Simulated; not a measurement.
# NH2 on Mo (100), part 2 of 3

Aim: for Mo, prepare the clean (100) slab, then find where and how strongly NH2 adsorbs.

DFT PBE+D3(BJ), scalar-relativistic, plane waves, PAW. The steps go on from the part before.

## 4. NH2 at the top (Mo) site

The COD entry's cell or inner coordinates are ideal or old and differ from later refinements, so a difference from it is no clean test against experiment.

input.yaml

```yaml
crystal:
  lattice:
    - [6.2604336858, 0.0, 0.0]
    - [0.0, 6.2604336858, 0.0]
    - [0.0, 0.0, 25.8742850095]
  atoms:
    - { symbol: Mo, position: [0.25, 0.75, 0.3285114931] }
    - { symbol: Mo, position: [0.25, 0.25, 0.3285114931] }
    - { symbol: Mo, position: [0.75, 0.75, 0.3285114931] }
    - { symbol: Mo, position: [0.75, 0.25, 0.3285114931] }
    - { symbol: Mo, position: [0.5, 0.5, 0.3890004465] }
    - { symbol: Mo, position: [0.5, 0.0, 0.3890004465] }
    - { symbol: Mo, position: [0.0, 0.5, 0.3890004465] }
    - { symbol: Mo, position: [0.0, 0.0, 0.3890004465] }
    - { symbol: Mo, position: [0.75, 0.25, 0.4483102724] }
    - { symbol: Mo, position: [0.75, 0.75, 0.4483102724] }
    - { symbol: Mo, position: [0.25, 0.25, 0.4483102724] }
    - { symbol: Mo, position: [0.25, 0.75, 0.4483102724] }
    - { symbol: Mo, position: [0.0, 0.0, 0.5113110343] }
    - { symbol: Mo, position: [0.0, 0.5, 0.5113110343] }
    - { symbol: Mo, position: [0.5, 0.0, 0.5113110343] }
    - { symbol: Mo, position: [0.5, 0.5, 0.5113110343] }
    - { symbol: Mo, position: [0.25, 0.75, 0.5646854068] }
    - { symbol: Mo, position: [0.25, 0.25, 0.5646854068] }
    - { symbol: Mo, position: [0.75, 0.75, 0.5646854068] }
    - { symbol: Mo, position: [0.75, 0.25, 0.5646854068] }
    - { symbol: "N", position: [0.75, 0.25, 0.6520308155] }
    - { symbol: H, position: [0.6739301301, 0.3555680528, 0.6757551937] }
    - { symbol: H, position: [0.8260698699, 0.1444319472, 0.6757551937] }
basis:
  ecutwfc: 420
kpoints:
  mp_grid: { grid: [5, 5, 1] }
hamiltonian:
  xc: pbe
  dispersion: d3bj
scf:
  occupations: { method: gaussian, width: 0.1 }
output:
  forces: true
  eigenvalues: true
  write_density: true
  write_potential: true
  elf: true
  volumetric_format: npy
relax:
  adjacent_minimum: "off"
  f_tol: 0.03
  max_steps: 70
  constraints: [{ sites: [0, 1, 2, 3, 4, 5, 6, 7] }]
efield:
  axis: 3
  dipole_correction: true
  ramp_width: 0.04
```

The run is started by

```bash
$ dft run input.yaml --threads 4 --pin off --max-ram 10240MiB --backend cpu --events-out ev --progress --plain --runs-dir out
```

Output:

```text
Warning: RAYON_NUM_THREADS=4 ignored (pool sized by the plan → 4); use --threads N
Engine: dft, x86_64-unknown-linux-gnu
Pseudopotentials: kind: paw
Pseudopotential: Mo, paw, valence charge 14, recommended cutoff 420 eV (normal), Mo.paw
Pseudopotential: N, paw, valence charge 5, recommended cutoff 420 eV (normal), N.paw
Pseudopotential: H, paw, valence charge 1, recommended cutoff 420 eV (normal), H.paw
Functional definition: PBE
  parameter kappa = 0.804
  parameter beta = 0.06672455060314922
  exchange = pbe_x(kappa = kappa, mu = beta*pi^2/3)
  correlation = pbe_c(beta = beta)
Crystal: 23 atoms, lattice volume = 1014.092 Å³
Basis set: ecut = 420 eV, 19867 PW (Γ), exchange–correlation on 90×90×360 points (8 copies of the dense FFT grid, shifted against one another)
Bands: 173, of which v1, the nominal top of the filled ones, is band 144 counted from 1 (143 counted from 0)
Symmetry: 2 space group operations
Space group: P2 (ITA 3), of the structure as read, at distance tolerance 1.0e-4 Å
k-points: 13 of 25
Non-local potential: Mo, projectors of the file, l = 0: 3, l = 1: 2, l = 2: 2, l = 3: 1
Non-local potential: N, projectors of the file, l = 0: 2, l = 1: 2, l = 2: 1
Non-local potential: H, projectors of the file, l = 0: 2, l = 1: 1
PAW form: soft (Blöchl's): semilocal exchange-correlation on the pseudo side does not see the compensation charge
PAW one-centre angular grid: Mo, 590 points (default); XC on 64 Gauss nodes
PAW one-centre angular grid: N, 110 points (default); XC on 64 Gauss nodes
PAW one-centre angular grid: H, 110 points (default); XC on 64 Gauss nodes
Initial density: superposition of atomic densities (neutral atoms: chi_scale 0, normalization atom), corrected by the library's trained network
Initial wavefunctions: pseudopotential atomic-orbital guess
Functional: x = pbe(κ = 0.804, μ = 0.2195149727645171), c = pbe(β = 0.06672455060314922)
SCF iter   1: F=—  HF=-99531.239084 eV  |F-HF|=—  |Δ(HF+E_count)|=         —  Δρ=1.00e-2  dr2=7.51e0  ethr=1.77e-3  p=0.089 e·Å  D=1.58e-2 V/Å  ΔV_dip=-0.41 eV  dr2_dipole=1.72e0  V_vac-E_F(+/−)=3.67/4.08 eV  ⟨swp⟩=8.4  Hψ=9552  notcnv=0
efield: sawtooth ramp at fractional position 0.9821 (placed from the atoms, in the widest stretch of the axis that holds none; the zero of the levels goes with the place), width 0.0400; the density the first Hamiltonian is built on has a dipole p = 0.089 e·Å; the dipole correction subtracts the counter field D = 1.58e-2 V/Å, which shifts the + side's vacuum level by -0.41 eV against the − side's; the planar-averaged density in the ramp window peaks in size at 1.2e-5 e/Å³
preconditioner: auto → LDOS  [metal: Δε(μ)=0.023 eV  Ē_g=4.033 eV  σ=0.100 eV  W_gap=0.13  n_scr=166 (ndim 8)  ℏωp=13.1 eV  f_vac=0.597  D(μ)=33.36/eV (n_scr^D=264)  β→1.0]
SCF iter   2: F=—  HF=-99531.009909 eV  |F-HF|=—  |Δ(HF+E_count)|=   2.29e-1  Δρ=4.11e-3  dr2=2.01e-1  ethr=1.77e-3  p=0.084 e·Å  D=1.50e-2 V/Å  ΔV_dip=-0.39 eV  dr2_dipole=1.48e-4  V_vac-E_F(+/−)=3.62/4.01 eV  ⟨swp⟩=2.0  Hψ=2694  notcnv=0  defer=212
SCF iter   3: F=—  HF=-99531.001648 eV  |F-HF|=—  |Δ(HF+E_count)|=   8.26e-3  Δρ=2.41e-3  dr2=1.51e-1  ethr=6.99e-5  p=0.086 e·Å  D=1.53e-2 V/Å  ΔV_dip=-0.40 eV  dr2_dipole=2.97e-3  V_vac-E_F(+/−)=3.62/4.01 eV  ⟨swp⟩=3.0  Hψ=4185  notcnv=0  defer=224
SCF iter   4: F=—  HF=-99530.989375 eV  |F-HF|=—  |Δ(HF+E_count)|=   1.23e-2  Δρ=6.63e-4  dr2=1.27e-2  ethr=5.26e-5  p=0.087 e·Å  D=1.56e-2 V/Å  ΔV_dip=-0.40 eV  dr2_dipole=1.19e-3  V_vac-E_F(+/−)=3.62/4.02 eV  ⟨swp⟩=2.0  Hψ=2831  notcnv=0  defer=224
SCF iter   5: F=—  HF=-99530.988333 eV  |F-HF|=—  |Δ(HF+E_count)|=   1.04e-3  Δρ=2.50e-4  dr2=3.20e-3  ethr=4.44e-6  p=0.089 e·Å  D=1.59e-2 V/Å  ΔV_dip=-0.41 eV  dr2_dipole=4.21e-4  V_vac-E_F(+/−)=3.61/4.02 eV  ⟨swp⟩=2.5  Hψ=3113  notcnv=0  defer=210
SCF iter   6: F=—  HF=-99530.988301 eV  |F-HF|=—  |Δ(HF+E_count)|=   3.20e-5  Δρ=1.06e-4  dr2=4.71e-4  ethr=1.12e-6  p=0.091 e·Å  D=1.62e-2 V/Å  ΔV_dip=-0.42 eV  dr2_dipole=8.83e-5  V_vac-E_F(+/−)=3.61/4.03 eV  ⟨swp⟩=2.0  Hψ=2623  notcnv=0  defer=210
SCF iter   7: F=—  HF=-99530.988294 eV  |F-HF|=—  |Δ(HF+E_count)|=   6.98e-6  Δρ=3.57e-5  dr2=5.63e-5  ethr=1.64e-7  p=0.092 e·Å  D=1.65e-2 V/Å  ΔV_dip=-0.43 eV  dr2_dipole=4.97e-6  V_vac-E_F(+/−)=3.61/4.03 eV  ⟨swp⟩=2.1  Hψ=2832  notcnv=0  defer=210
SCF iter   8: F=-99530.988292 eV  HF=-99530.988293 eV  |F-HF|=7.14e-7  |Δ(HF+E_count)|=   9.25e-7  Δρ=9.39e-6  dr2=3.47e-6  ethr=7.84e-9  p=0.093 e·Å  D=1.66e-2 V/Å  ΔV_dip=-0.43 eV  dr2_dipole=7.51e-7  V_vac-E_F(+/−)=3.61/4.04 eV  ⟨swp⟩=23.7  Hψ=22564  notcnv=0
SCF 1 converged in 8 iterations: F = -99530.988292 eV  dr2 = 3.47e-6
  Residual-converged pass: ⟨swp⟩=1.0  Hψ=2301  notcnv=0  max |occ|·‖R‖ = 7.0e-9 eV (tolerance 1.0e-8 eV)  dr2=3.47e-6  dr2_onsite=2.80e-8  max |Δocc| = 2.3e-10
relax step   1: F+E_penalty+E_count = -99530.98829217 eV  Δ(F+E_penalty+E_count) = +0.000e0 eV  max|allowed force component| = 3.373e0 eV/Å  Δτ_max = 0.0000 Å  (8 SCF iters, dr2 threshold 2.25e-5 eV, accepted)
[... from here on, the SCF cycles and remarks between the steps are left out ...]
relax step   2: F+E_penalty+E_count = -99531.48931765 eV  Δ(F+E_penalty+E_count) = -5.010e-1 eV  max|allowed force component| = 3.772e-1 eV/Å  Δτ_max = 0.1968 Å  (6 SCF iters, dr2 threshold 1.00e-4 eV, accepted)
relax step   3: F+E_penalty+E_count = -99531.48529699 eV  Δ(F+E_penalty+E_count) = +4.021e-3 eV  max|allowed force component| = 8.698e-1 eV/Å  Δτ_max = 0.1307 Å  (8 SCF iters, dr2 threshold 8.89e-6 eV, rejected (line search))
relax step   4: F+E_penalty+E_count = -99531.52225196 eV  Δ(F+E_penalty+E_count) = -3.293e-2 eV  max|allowed force component| = 2.664e-1 eV/Å  Δτ_max = 0.0629 Å  (10 SCF iters, accepted)
relax step   5: F+E_penalty+E_count = -99531.52502919 eV  Δ(F+E_penalty+E_count) = -2.777e-3 eV  max|allowed force component| = 3.686e-2 eV/Å  Δτ_max = 0.0581 Å  (6 SCF iters, dr2 threshold 4.44e-6 eV, accepted)
relax step   6: F+E_penalty+E_count = -99531.52513702 eV  Δ(F+E_penalty+E_count) = -1.078e-4 eV  max|allowed force component| = 3.686e-2 eV/Å  Δτ_max = 0.0116 Å  (6 SCF iters, accepted)
relax step   7: F+E_penalty+E_count = -99531.52522035 eV  Δ(F+E_penalty+E_count) = -8.333e-5 eV  max|allowed force component| = 9.391e-3 eV/Å  Δτ_max = 0.0245 Å  (6 SCF iters, accepted)
WARN: The input density's exchange-correlation potential varies sharply where the density is thin. Do not read a vacuum level from v_tot or v_xc, or from such a field of the output density. On a cell that repeats whose density bears no net charge and no dipole along the vacuum's axis use v_es (v_loc + v_h of the components); under efield.dipole_correction with no amplitude use v_es + v_field, which holds any external_charges[].barrier, or the levels of the report's work_function block, which leave it out; under a non-zero efield.amplitude the vacuum is tilted and has no level; on a cell that repeats and bears such a dipole with no correction it is tilted too, and efield.dipole_correction with no amplitude gives each side of its ramp a level where efield: is served; in a cell that repeats whose density bears a net charge (total_charge, or a fill off its count) it is curved and has none; of a slab under crystal.periodic whose density bears no net charge use v_es, which has a level on each side, short of where the two are joined; of another it falls or rises all the way out and has none; of a slab beside external_charges read slab_vacuum_level instead, which it has where they leave it neutral. The grid or the basis barely resolves most such structure, and the values can differ between equally converged runs; as a rule a tighter scf.convergence.dr2_threshold does not remove it. Where the density itself ripples (under the LDA too) a higher basis.ecutwfc lessens it. The files hold the spikes' plane waves up to the density's cutoff. Files: v_tot and the like, and their columns of v_z.tsv (output.write_potential); v_xc and the like, and their columns of v_comp_z.tsv (output.write_potential_components); where files of the output density stand in their place, no point of their own thin density is over the threshold below, and this is of outcome.potential() and, of a run that writes arrays (npy), the arrays of these names. Measured: with its Gaussian average of σ = 0.25 Å subtracted twice, the exchange-correlation potential is over 0.1 eV at 6 of the grid points where the equally averaged density (valence and model cores) is under 1e-3 e/Å³, and 0.108 eV at the most among them, at an averaged density of 5.4e-8 e/Å³. See output.write_potential in the manual, Limitations
SCF converged after 6 iterations
Free energy (F): -99531.525220 eV
Harris-Foulkes:  -99531.525220 eV  (|F-HF|=2.29e-8)
Internal energy: -99531.342772 eV  (E = F + TS)
E sigma→0 (E₀):  -99531.433996 eV
Entropy (-TS):   -0.182449 eV (-7.933 meV/atom)
Fermi energy:    4.237633 eV
Dipole field:    D = 0.038615 V/Å  (p = 0.216409 e·Å, saw-weighted, corrected)
Work function:   Φ+ = 3.0449 eV   Φ− = 4.0440 eV
Levels:          The Fermi level and band energies are counted from a zero that moves with the ramp; work functions are not
--- Per-component energies (eV) ---
  E_band       = -5786.357689
  E_kinetic    = 8964.106681
  E_local      = -404749.466625  (includes V_loc(G=0)·N_el)
  E_nonlocal   = 2922.146878
  E_hartree    = 197312.665157
  E_xc         = -3730.512066
  E_vxc        = -4655.940604  (∫ρ·V_xc dr)
  E_paw        = -64158.606969  (= ΣΔE_a)
  E_vpaw       = -2906.395809  (= ΣTr[D̂ρ^β])
  E_aug_tail   = -0.001636  (compensation charges beyond the density's cutoff)
  E_efield     = 0.004178  (sawtooth field / dipole correction)
  E_vefield    = 13.884176  (∫n·V_field dr)
  E_ewald      = 163918.690919
  E_disp       = -10.369289  (pairwise vdW)
  E_smearing   = -0.182449  (= −TS)
  E_closure    = 0.000000  (closes the sum)
  Σ components = -99531.525220   (vs F -99531.525220, Δ=0.00e0)
--- Forces (eV/Å), atoms counted from 1 ---
  atom   1  Mo     0.00000000     0.00000000     0.92466235
  atom   2  Mo     0.00000000     0.00000000     1.01623512
  atom   3  Mo     0.00000000     0.00000000     1.01598210
  atom   4  Mo     0.00000000     0.00000000     0.94115062
  atom   5  Mo    -0.00674550     0.00665058    -0.97041729
  atom   6  Mo     0.04331996     0.04353721    -0.97820877
  atom   7  Mo    -0.04331996    -0.04353721    -0.97820877
  atom   8  Mo     0.00674550    -0.00665058    -0.97041729
  atom   9  Mo     0.00000000     0.00000000     0.00038379
  atom  10  Mo     0.00000000     0.00000000    -0.00035198
  atom  11  Mo     0.00000000     0.00000000    -0.00065296
  atom  12  Mo     0.00000000     0.00000000    -0.00207543
  atom  13  Mo     0.00208027    -0.00046424     0.00015938
  atom  14  Mo    -0.00006822    -0.00316880    -0.00005220
  atom  15  Mo     0.00006822     0.00316880    -0.00005220
  atom  16  Mo    -0.00208027     0.00046424     0.00015938
  atom  17  Mo     0.00000000     0.00000000     0.00082383
  atom  18  Mo     0.00000000     0.00000000     0.00021630
  atom  19  Mo     0.00000000     0.00000000     0.00086912
  atom  20  Mo     0.00000000     0.00000000     0.00162432
  atom  21  N      0.00000000     0.00000000     0.00735563
  atom  22  H      0.00939140    -0.00899372    -0.00458251
  atom  23  H     -0.00939140     0.00899372    -0.00458251
  max |Σ_I F_I| component: 2.00e-5 eV/Å
--- Band table (eV; the first three rows and the last of 13) ---
  k-point 0: bands = ["-56.9766", "-56.8593", "-56.8276", "-56.8060", "-56.7723", "-56.6955", "-56.6692", "-56.6676", "-56.6448", "-56.6347", "-56.6343", "-56.6028", "-56.5938", "-56.5455", "-56.5454", "-56.5236", "-56.4808", "-56.4490", "-56.4140", "-56.3525", "-31.6193", "-31.5984", "-31.5963", "-31.5871", "-31.5422", "-31.5421", "-31.2730", "-31.2669", "-31.2606", "-31.2555", "-31.2343", "-31.1616", "-31.1581", "-31.1151", "-31.1086", "-31.0679", "-30.9967", "-30.9465", "-30.8911", "-30.8869", "-30.8767", "-30.8706", "-30.8528", "-30.8430", "-30.7996", "-30.7983", "-30.7861", "-30.7665", "-30.7149", "-30.6931", "-30.6639", "-30.6582", "-30.6574", "-30.6419", "-30.6295", "-30.6236", "-30.6074", "-30.5935", "-30.5221", "-30.5158", "-30.4547", "-30.4517", "-30.4468", "-30.4100", "-30.3872", "-30.3619", "-30.3618", "-30.2983", "-30.2978", "-30.2970", "-30.2634", "-30.2611", "-30.2397", "-30.2304", "-30.2075", "-30.1971", "-30.1302", "-30.1183", "-30.1064", "-30.0735", "-12.6088", "-3.9942", "-2.3756", "-1.7147", "-0.9493", "-0.7926", "-0.7785", "-0.7139", "-0.6815", "-0.6615", "-0.6346", "-0.4260", "-0.4161", "0.0937", "0.1220", "0.1647", "0.6251", "0.6959", "0.7417", "0.7506", "0.8641", "0.8844", "0.8989", "1.0035", "1.1995", "1.2284", "1.2506", "1.2642", "1.2786", "1.2902", "1.3607", "1.4219", "1.4885", "1.8760", "1.9250", "1.9342", "1.9485", "1.9649", "2.0787", "2.2385", "2.3344", "2.3891", "2.4530", "2.6749", "2.7538", "2.9457", "2.9526", "3.1767", "3.2597", "3.3083", "3.3561", "3.3926", "3.4524", "3.5081", "3.6286", "3.7027", "3.9668", "3.9886", "4.0392", "4.0850", "4.0904", "4.1037", "4.1520", "4.1652", "4.4168", "4.4814", "4.5885", "4.6290", "4.9498", "4.9726", "5.3159", "5.3327", "5.4240", "5.4511", "5.4698", "5.5011", "5.6067", "5.6643", "5.7222", "5.7223", "5.7999", "5.9661", "5.9924", "6.0938", "6.1928", "6.2573", "6.2620", "6.2865", "6.3207", "6.3538", "6.5013", "6.6360", "6.6565"]
[... 3 lines left out ...]
--- Relaxed structure (7 steps of the walk, 6 accepted, 0 SCFs on fresh bases) ---
  F+E_penalty+E_count = -99531.52522035 eV   max|allowed force component| = 9.391e-3 eV/Å
  atoms:
    - { symbol: Mo, position: [0.25000000000000006, 0.7500000000000001, 0.3285114931] }
    - { symbol: Mo, position: [0.25000000000000006, 0.25000000000000006, 0.3285114931] }
    - { symbol: Mo, position: [0.7500000000000001, 0.7500000000000001, 0.3285114931] }
    - { symbol: Mo, position: [0.7500000000000001, 0.25000000000000006, 0.3285114931] }
    - { symbol: Mo, position: [0.5000000000000001, 0.5000000000000001, 0.3890004465] }
    - { symbol: Mo, position: [0.5000000000000001, 0.0, 0.3890004465] }
    - { symbol: Mo, position: [0.0, 0.5000000000000001, 0.3890004465] }
    - { symbol: Mo, position: [0.0, 0.0, 0.3890004465] }
    - { symbol: Mo, position: [0.7500000000000001, 0.25000000000000006, 0.4489529406526272] }
    - { symbol: Mo, position: [0.7500000000000001, 0.7500000000000001, 0.4484622297915077] }
    - { symbol: Mo, position: [0.25000000000000006, 0.25000000000000006, 0.4484651459217913] }
    - { symbol: Mo, position: [0.25000000000000006, 0.7500000000000001, 0.4476249600518528] }
    - { symbol: Mo, position: [-0.00393314006327793, 0.003932389824332856, 0.511676306970512] }
    - { symbol: Mo, position: [0.003779393481676905, 0.5038141661539415, 0.5109286971903881] }
    - { symbol: Mo, position: [0.4962206065183232, -0.0038141661539414155, 0.5109286971903881] }
    - { symbol: Mo, position: [0.5039331400632779, 0.4960676101756672, 0.511676306970512] }
    - { symbol: Mo, position: [0.25000000000000006, 0.7500000000000001, 0.5644326688768726] }
    - { symbol: Mo, position: [0.25000000000000006, 0.25000000000000006, 0.5646765671149505] }
    - { symbol: Mo, position: [0.7500000000000001, 0.7500000000000001, 0.5646780348949008] }
    - { symbol: Mo, position: [0.7500000000000001, 0.25000000000000006, 0.5718565505284574] }
    - { symbol: N, position: [0.7500000000000001, 0.25000000000000006, 0.6482137377685862] }
    - { symbol: H, position: [0.6554652322286967, 0.3440229041775512, 0.6709130010048713] }
    - { symbol: H, position: [0.8445347677713035, 0.15597709582244879, 0.6709130010048713] }
```

Wall time 5 min (4 threads of Intel Xeon 6975P-C (Granite Rapids), shared host); peak memory 4.1 GiB.

The steps of the relaxation:

```csv
step,energy from step 1 (eV/cell),largest force component (eV/Å)
1,0.0000,3.3735
2,-0.5010,0.3772
3,-0.4970,0.8698
4,-0.5340,0.2664
5,-0.5367,0.0369
6,-0.5368,0.0369
7,-0.5369,0.0094
```

Step 1 is the start. Step 3 was tried and not accepted.

From the log: work function 3.04 eV (top face), 4.04 eV (bottom face); dipole along +c 0.216 e·Å per cell.

Density in a lattice plane of the grid's cell (edges 6.26 and 25.87 Å, at 0.250 of the third edge), which holds Mo and N.

Values in e/Å³, 12 rows by 6 columns:
```
0.00 0.00 0.00 0.00 0.00 0.00
0.00 0.00 0.00 0.00 0.00 0.00
0.00 0.00 0.00 0.00 0.00 0.00
0.03 0.00 0.00 0.03 1.30 1.30
0.17 2.61 2.61 0.17 3.81 3.81
0.25 0.29 0.29 0.25 0.28 0.28
0.26 0.77 0.77 0.26 0.73 0.73
0.24 4.39 4.39 0.24 4.39 4.39
0.01 0.01 0.01 0.01 0.01 0.01
0.00 0.00 0.00 0.00 0.00 0.00
0.00 0.00 0.00 0.00 0.00 0.00
0.00 0.00 0.00 0.00 0.00 0.00
```
Columns run along the first of these edges and rows up along the second, over one cell in 6 and 12 even steps from the bottom left corner. Atoms in the plane (fractional): Mo at (0.25, 0.33), Mo at (0.75, 0.33), Mo at (0.75, 0.45), Mo at (0.25, 0.45), Mo at (0.25, 0.56), Mo at (0.75, 0.57), N at (0.75, 0.65).

ELF in the same plane.

Values, 12 rows by 6 columns:
```
0.00 0.00 0.00 0.00 0.00 0.00
0.00 0.00 0.00 0.00 0.00 0.00
0.00 0.00 0.00 0.00 0.00 0.00
0.20 0.01 0.01 0.20 0.82 0.82
0.32 0.69 0.69 0.32 0.74 0.74
0.36 0.37 0.37 0.36 0.37 0.37
0.48 0.29 0.29 0.48 0.28 0.28
0.36 0.70 0.70 0.36 0.70 0.70
0.18 0.06 0.06 0.18 0.06 0.06
0.00 0.00 0.00 0.00 0.00 0.00
0.00 0.00 0.00 0.00 0.00 0.00
0.00 0.00 0.00 0.00 0.00 0.00
```
Columns run along the first of these edges and rows up along the second, over one cell in 6 and 12 even steps from the bottom left corner. Atoms in the plane (fractional): Mo at (0.25, 0.33), Mo at (0.75, 0.33), Mo at (0.75, 0.45), Mo at (0.25, 0.45), Mo at (0.25, 0.56), Mo at (0.75, 0.57), N at (0.75, 0.65).

Both are smooth fields of the valence electrons: close to the nuclei they are not physical.

Outside the cores ELF peaks at 1.00 at H; 0.89 beside N, off the lines to its neighbours, 0.7 Å from N; 0.49 between the atoms, 1.7 Å from Mo.

(Part 2 of 3 ends here.)
